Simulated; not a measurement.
MoPd: equation of state with HSE06

MoPd:

```xyz
2
Lattice="1.3877 0.8012 4.6448 -1.3877 0.8012 4.6448 0.0000 -1.6023 4.6448" Properties=species:S:1:pos:R:3 pbc="T T T"
Pd    0.0000    0.0000    6.9672
Mo    0.0000    0.0000    0.0000
```

The cell comes from a database or a generator and needn't be the stable form of this composition.

```yaml
Program: an electronic-structure code
Task: equation of state
Functional: HSE06
Potentials_or_basis: built-in PAW
Cutoff: 420 eV
Density_cutoff: 1680 eV
k_mesh: 6 × 6 × 6
Occupations: fermi-dirac, width 0.05 eV
Spin: no spin polarisation
```

```json
{
 "Equilibrium volume": "14.87 Å³/atom",
 "Bulk modulus at fixed shape and positions": "246 GPa",
 "Pressure derivative of the bulk modulus": "4.8"
}
```

Energy against volume, from the lowest point:
| volume (Å³/atom) | energy (meV/atom) |
| --- | --- |
| 14.562 | 4.96 |
| 14.872 | 0.00 |
| 15.182 | 4.97 |
| 15.492 | 18.70 |
| 15.801 | 40.19 |
| 16.111 | 68.57 |
| 16.421 | 103.03 |

All runs of the series together: 5.2 min on 2 threads of AMD EPYC 7R13 Processor (Zen 3), with other jobs on the host.

Caveat: the k mesh is coarse (spacing up to 0.44 Å⁻¹), so the values aren't converged, least of all with exact exchange; the cell was scaled at fixed shape and fractional positions, which overstates the stiffness of a crystal with free parameters, most of all of layers and chains; the PAW data sets were made with another functional, which shifts forces and pressure a little.
